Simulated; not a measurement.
# C₃H₁₀BFO: inputs that go wrong

3 inputs were typed for C₃H₁₀BFO. Each is run as it stands; the log then has to tell whether the result can be used.

The runs use an electronic-structure code, Gaussian basis; the settings change from run to run.

## 1. The molecule

The structure was relaxed beforehand with PBE0-D4 in a triple-zeta def2 set.

16 atoms, charge 0, spin multiplicity 1.

Atoms are counted from 1 here; the program's logs count them from 0.

Bond lengths: C1–O2 1.433 Å, C1–H7 1.090 Å, C1–H8 1.087 Å, C1–H9 1.090 Å, O2–B3 1.772 Å, O2–H10 0.964 Å, B3–C4 1.592 Å, B3–C5 1.589 Å, B3–F6 1.389 Å, C4–H11 1.095 Å, C4–H12 1.093 Å, C4–H13 1.097 Å, C5–H14 1.095 Å, C5–H15 1.094 Å, C5–H16 1.095 Å. Angles: O2–C1–H7 110.5°, O2–C1–H8 106.5°, O2–C1–H9 109.3°, H7–C1–H8 109.9°, H7–C1–H9 111.0°, H8–C1–H9 109.6°, C1–O2–B3 116.7°, C1–O2–H10 109.5°, B3–O2–H10 103.8°, O2–B3–C4 100.5°, O2–B3–C5 104.0°, O2–B3–F6 100.0°, C4–B3–C5 119.8°, C4–B3–F6 113.9°, C5–B3–F6 114.5°, B3–C4–H11 109.1°, B3–C4–H12 113.0°, B3–C4–H13 113.1° and more.

## 2. Input 1

Input file in.yaml:

```yaml
crystal:
  periodic: [false, false, false]
  atoms:
    - {symbol: C, position_ang: [0.508768, 3.253222, 3.101227]}
    - {symbol: O, position_ang: [1.623219, 0.616062, 1.957079]}
    - {symbol: B, position_ang: [-0.132531, -0.351346, -1.512617]}
    - {symbol: C, position_ang: [1.916989, -2.904822, -2.496508]}
    - {symbol: C, position_ang: [-3.334911, -1.124798, -0.269563]}
    - {symbol: F, position_ang: [0.143930, 2.249213, -3.031579]}
    - {symbol: H, position_ang: [0.603317, 5.278030, 1.441466]}
    - {symbol: H, position_ang: [-1.407310, 2.904197, 3.590954]}
    - {symbol: H, position_ang: [1.658540, 3.893052, 5.261028]}
    - {symbol: H, position_ang: [3.851690, 0.657886, 1.290727]}
    - {symbol: H, position_ang: [1.371979, -3.829179, -5.120308]}
    - {symbol: H, position_ang: [2.128083, -4.875940, -1.024646]}
    - {symbol: H, position_ang: [4.035258, -2.218866, -2.557617]}
    - {symbol: H, position_ang: [-4.487338, -1.997547, -2.489709]}
    - {symbol: H, position_ang: [-3.738008, -2.715799, 1.142506]}
    - {symbol: H, position_ang: [-4.480602, 0.973454, 0.140554]}
basis:
  gaussian: {orbitals: def2-SVPD, fitting: {mean_field: cc-pVTZ-jkfit}}
total_charge: 1
magnetization: {spin_polarized: true, initial_magnetization: 1}
hamiltonian: {xc: {name: B3LYP5}, pseudopotentials: {relativity: scalar}}
```

The run is started by

```console
$ dft run in.yaml --threads 4 --pin off --events-out ev --progress --plain --max-ram 11315MiB
```

The log of the run (excerpt; [...] marks lines left out):

```text
Functional definition: B3LYP5
  name "B3LYP5"
  cite "Stephens, Devlin, Chabalowski & Frisch, J. Phys. Chem. 98, 11623 (1994) doi:10.1021/j100096a001"
  cite "Becke, Phys. Rev. A 38, 3098 (1988) doi:10.1103/PhysRevA.38.3098"
  cite "Lee, Yang & Parr, Phys. Rev. B 37, 785 (1988) doi:10.1103/PhysRevB.37.785"
  cite "Vosko, Wilk & Nusair, Can. J. Phys. 58, 1200 (1980) doi:10.1139/p80-159"
[...]
774 factors; integrals over basis functions are off by at most 5.0e-1 eV
[...]
mean field -8643.05040934 eV, -317.6262440734 hartree, gradient 9.7e-6 eV, S^2 7.263645; 12 other end points of the search recorded, 0 dependent functions left out
reference -8643.05105941 eV, -317.6262679630 hartree; 25, 24 occupied and 181, 182 virtual orbitals, 774 factors
Total energy: -8643.05105941 eV, -317.6262679630 hartree
Relativity: scalar
```

Wall time 79 s (4 threads of Intel Xeon 6975P-C, shared host); peak memory 0.82 GiB.

Diagnosis: It ended without an error, which proves nothing about the input. The geometry is stretched to more than twice its size. The shortest distance is 2.01 Å (C1–H8), against 0.96 Å in the relaxed molecule. It also asks for charge 1 and multiplicity 2, another species or state than the molecule above. Its coordinates are also moved off the relaxed structure (shortest distance 2.01 Å, against 0.96 Å), and have to be restored too. Its energy is no property of the relaxed molecule. Fix: use the relaxed coordinates, and set charge and spin to those of the species named.

## 3. Input 2

Input file in.yaml:

```yaml
crystal:
  periodic: [false, false, false]
  atoms:
    - {symbol: C, position_ang: [0.579078, 3.268050, 3.228084]}
    - {symbol: O, position_ang: [1.628711, 0.699688, 1.838258]}
    - {symbol: B, position_ang: [-0.154007, -0.337119, -1.417935]}
    - {symbol: C, position_ang: [1.994307, -2.907836, -2.542305]}
    - {symbol: C, position_ang: [-3.408569, -0.937012, -0.562698]}
    - {symbol: F, position_ang: [0.161832, 2.205805, -3.148900]}
    - {symbol: H, position_ang: [0.598742, 4.970938, 1.708856]}
    - {symbol: H, position_ang: [-1.690675, 2.967083, 3.978531]}
    - {symbol: H, position_ang: [1.946121, 3.805062, 5.120988]}
    - {symbol: H, position_ang: [3.641373, 0.852824, 1.492610]}
    - {symbol: H, position_ang: [1.248194, -3.789038, -4.651902]}
    - {symbol: H, position_ang: [1.951358, -4.723082, -0.981900]}
    - {symbol: H, position_ang: [4.309539, -2.180559, -2.877123]}
    - {symbol: H, position_ang: [-4.620576, -1.908290, -2.525072]}
    - {symbol: H, position_ang: [-3.649531, -2.823341, 1.095303]}
    - {symbol: H, position_ang: [-4.700389, 0.763532, 0.130905]}
basis:
  gaussian: {orbitals: "6-31G*", fitting: {mean_field: cc-pVTZ-jkfit}}
magnetization: {spin_polarized: true, initial_magnetization: 2}
hamiltonian: {xc: {name: wB97}}
```

The command is unchanged.

The log of the run (excerpt; [...] marks lines left out):

```text
Functional definition: wB97
  name "wB97"
  cite "Chai & Head-Gordon, J. Chem. Phys. 128, 084106 (2008) doi:10.1063/1.2834918"
  cite "Becke, J. Chem. Phys. 107, 8554 (1997) doi:10.1063/1.475007"
[...]
  # The coefficients of nought are those of the uniform gas.
[...]
      + integral(e_c_pw_opposite_spin*poly(b97_u_opposite, 1, cos1, cos2, cos3, cos4))
774 factors; integrals over basis functions are off by at most 2.5e-1 eV
774 factors; integrals over basis functions are off by at most 8.4e-6 eV
[...]
mean field -8652.43977294 eV, -317.9712968213 hartree, gradient 6.1e-6 eV, S^2 9.215979; 14 other end points of the search recorded, 0 dependent functions left out
reference -8652.43977339 eV, -317.9712968379 hartree; 26, 24 occupied and 84, 86 virtual orbitals, 774 factors
Total energy: -8652.43977339 eV, -317.9712968379 hartree
```

Run time: 62 s. Hardware: 4 threads of Intel Xeon 6975P-C, shared host; peak memory 0.54 GiB.

**Diagnosis.** The run converged, but a converged run isn't a right one. The geometry is stretched to more than twice its size. The shortest distance is 2.05 Å (O2–H10), against 0.96 Å in the relaxed molecule. It also asks for charge 0 and multiplicity 3, another species or state than the molecule above. Its coordinates are also moved off the relaxed structure (shortest distance 2.05 Å, against 0.96 Å), and have to be restored too. Its energy is no property of the relaxed molecule. Fix: use the relaxed coordinates, and set charge and spin to those of the species named.

## 4. Input 3

Input file in.yaml:

```yaml
crystal:
  periodic: [false, false, false]
  atoms:
    - {symbol: C, position_ang: [0.276287, 1.491107, 1.482617]}
    - {symbol: O, position_ang: [0.615051, 0.145639, 1.001304]}
    - {symbol: B, position_ang: [-0.169550, -0.248088, -0.741193]}
    - {symbol: C, position_ang: [1.089008, -1.431717, -1.191646]}
    - {symbol: C, position_ang: [-1.617499, -0.371960, -0.140941]}
    - {symbol: F, position_ang: [0.197804, 1.136840, -1.372088]}
    - {symbol: H, position_ang: [0.368314, 2.253460, 0.811289]}
    - {symbol: H, position_ang: [-0.888025, 1.211210, 1.649266]}
    - {symbol: H, position_ang: [0.875726, 1.557614, 2.364595]}
    - {symbol: H, position_ang: [1.605489, 0.484062, 0.701648]}
    - {symbol: H, position_ang: [0.569420, -1.932940, -1.962295]}
    - {symbol: H, position_ang: [0.862515, -2.211577, -0.535119]}
    - {symbol: H, position_ang: [1.772381, -1.020305, -1.303584]}
    - {symbol: H, position_ang: [-2.038452, -0.771763, -1.090001]}
    - {symbol: H, position_ang: [-1.775588, -1.243610, 0.431038]}
    - {symbol: H, position_ang: [-2.028510, 0.478507, -0.002312]}
basis:
  gaussian: {orbitals: x2c-TZVPPall}
total_charge: -3
magnetization: {spin_polarized: true, initial_magnetization: 1}
hamiltonian: {xc: {name: wPBEh}}
output: {forces: true}
```

Same command.

The log of the run (excerpt; [...] marks lines left out):

```text
Functional definition: wPBEh
  name "wPBEh"
  cite "Heyd, Scuseria & Ernzerhof, J. Chem. Phys. 118, 8207 (2003) doi:10.1063/1.1564060"
  cite "Krukau, Vydrov, Izmaylov & Scuseria, J. Chem. Phys. 125, 224106 (2006) doi:10.1063/1.2404663"
  cite "Heyd & Scuseria, J. Chem. Phys. 120, 7274 (2004) doi:10.1063/1.1668634"
  cite "Ernzerhof & Perdew, J. Chem. Phys. 109, 3313 (1998) doi:10.1063/1.476928"
  cite "Perdew, Burke & Ernzerhof, Phys. Rev. Lett. 77, 3865 (1996) doi:10.1103/PhysRevLett.77.3865"
  parent pbe
[...]
1607 factors; their error is unknown
129 factors; integrals over basis functions are off by at most 2.8e-7 eV
[...]
mean field -8693.18889770 eV, -319.4687995353 hartree, gradient 1.5e-5 eV, S^2 1.057396; 10 other end points of the search recorded, 0 dependent functions left out
[...]
Atom 6 at     0.368314     2.253460     0.811289 Å, force     0.725306     2.256926    -1.964690 eV/Å
Atom 7 at    -0.888025     1.211210     1.649266 Å, force     1.703560     1.528113     0.621026 eV/Å
Atom 8 at     0.875726     1.557614     2.364595 Å, force     0.716471     0.901806     1.236874 eV/Å
Atom 9 at     1.605489     0.484062     0.701648 Å, force     0.100397    -1.174923     0.507422 eV/Å
Atom 10 at     0.569420    -1.932940    -1.962295 Å, force     0.189808    -0.388517    -2.072533 eV/Å
Atom 11 at     0.862515    -2.211577    -0.535119 Å, force     0.810057    -1.472723     1.989244 eV/Å
Atom 12 at     1.772381    -1.020305    -1.303584 Å, force    20.149529    11.166067    -3.075891 eV/Å
Atom 13 at    -2.038452    -0.771763    -1.090001 Å, force    -0.896145     0.197514    -0.085220 eV/Å
Atom 14 at    -1.775588    -1.243610     0.431038 Å, force    -0.208831    -0.752075     1.655650 eV/Å
Atom 15 at    -2.028510     0.478507    -0.002312 Å, force    -3.266205     5.764623     1.657789 eV/Å
Dipole moment:     0.296637     1.023918     0.074253 e Å
```

It took 41 s on 4 threads of Intel Xeon 6975P-C, shared host; peak memory 1.8 GiB.

Diagnosis: It ended without an error, which proves nothing about the input. The charge is far from anything that the molecule holds. The typed spin has to follow the charge. Its coordinates are also moved off the relaxed structure (shortest distance 0.81 Å, against 0.96 Å), and have to be restored too. It asks for charge -3; the species has 0. Its energy belongs to another ion. Fix: type the charge that the molecule really has.

## 5. Summary

```
input               level      ended                                                    cause  time
    1    B3LYP5/def2-SVPD  converged    the geometry is stretched to more than twice its size  79 s
    2         wB97/6-31G*  converged    the geometry is stretched to more than twice its size  62 s
    3  wPBEh/x2c-TZVPPall  converged  the charge is far from anything that the molecule holds  41 s
```

In words: 3 converged. The dangerous case is the input that converges on a wrong geometry, charge, spin, basis or grid: often only a look at the input shows it.
